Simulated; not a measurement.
The system is ZrIn.

```
In Zr
1.0
     1.61830    0.93433    5.12158
    -1.61830    0.93433    5.12158
     0.00000   -1.86865    5.12158
In Zr
1 1
Direct
  0.00000 0.00000 0.00000
  0.50000 0.50000 0.50000
```

The cell comes from a database or a generator and needn't be the stable form of this composition.

| Quantity | Value |
| --- | --- |
| Program | unnamed code |
| Task | single point |
| Functional | PBE |
| Potentials or basis | built-in PAW |
| Cutoff | 420 eV (not typed: the program's choice for these potentials) |
| k mesh | 10 × 10 × 10 |
| Occupations | fermi-dirac, width 0.05 eV |
| Spin | no spin polarisation |

On this cell: pressure -0.4 GPa; largest force under 0.003 eV/Å; band gap on the k mesh none (metal or under the smearing width).

The same run follows on a disturbed copy (atoms moved at random, drawn with an rms of 0.05 Å):

```
In Zr
1.0
     1.61830    0.93433    5.12158
    -1.61830    0.93433    5.12158
     0.00000   -1.86865    5.12158
In Zr
1 1
Cartesian
  0.0014 -0.0360 0.0202
  0.0286 -0.0262 7.7036
```

What changes?

The energy (extrapolated to zero smearing) moves by +0.3 meV/atom; pressure -0.4 GPa; largest force 0.042 eV/Å; band gap on the k mesh none (metal or under the smearing width).

Forces in eV/Å, atoms in the order of the input:
```
In   0.039  0.014  0.007
Zr  -0.039 -0.014 -0.007
```

Stress tensor (GPa, compression positive):
```
-0.55  0.00 -0.01
 0.00 -0.54 -0.01
-0.01 -0.01 -0.14
```

Time and hardware: of two timed runs behind this (PBE single point; inputs of 2 atoms), the shorter needed 6.2 s of wall time and the longer 52 s, on 2 threads of AMD EPYC (Zen 3). Launch command: `dft run input.yaml --threads 2 --pin off --max-ram 5120MiB --backend cpu --events-out ev --progress --plain --runs-dir out`. The hosts were shared with other jobs. The program was a development build.
